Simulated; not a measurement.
# MgCdS2: equation of state with PBEsol

The system is MgCdS2.

```
Cd S Mg
1.0
     3.80768    0.00000    0.00000
     0.00000    3.80768    0.00000
     0.00000    0.00000    5.38570
Cd S Mg
1 2 1
Direct
  0.00000 0.00000 0.00000
  0.50000 0.50000 0.00000
  0.00000 0.00000 0.50000
  0.50000 0.50000 0.50000
```

The cell comes from a database or a generator and needn't be the stable form of this composition.

```yaml
Program: an electronic-structure code
Task: equation of state
Functional: PBEsol
Potentials_or_basis: built-in PAW
Cutoff: 420 eV
Density_cutoff: 1680 eV
k_mesh: 7 × 7 × 5
Occupations: fermi-dirac, width 0.05 eV
Spin: no spin polarisation
```

```json
{"Equilibrium volume": "18.71 Å³/atom", "Bulk modulus at fixed shape and positions": "82 GPa", "Pressure derivative of the bulk modulus": "4.5"}
```

Energy against volume, from the lowest point:
| volume (Å³/atom) | energy (meV/atom) |
| --- | --- |
| 18.350 | 1.83 |
| 18.740 | 0.00 |
| 19.131 | 2.29 |
| 19.521 | 8.26 |
| 19.911 | 17.52 |
| 20.302 | 29.70 |
| 20.692 | 44.50 |


Caveat: the cell was scaled at fixed shape and fractional positions, which overstates the stiffness of a crystal with free parameters, most of all of layers and chains.

A run of the PBEsol equation of state behind this (4 atoms in its input) needed 16 s (wall time) on one thread of Intel Xeon at 2.3 GHz. The host was shared, so the time is rough. The program was a development build.
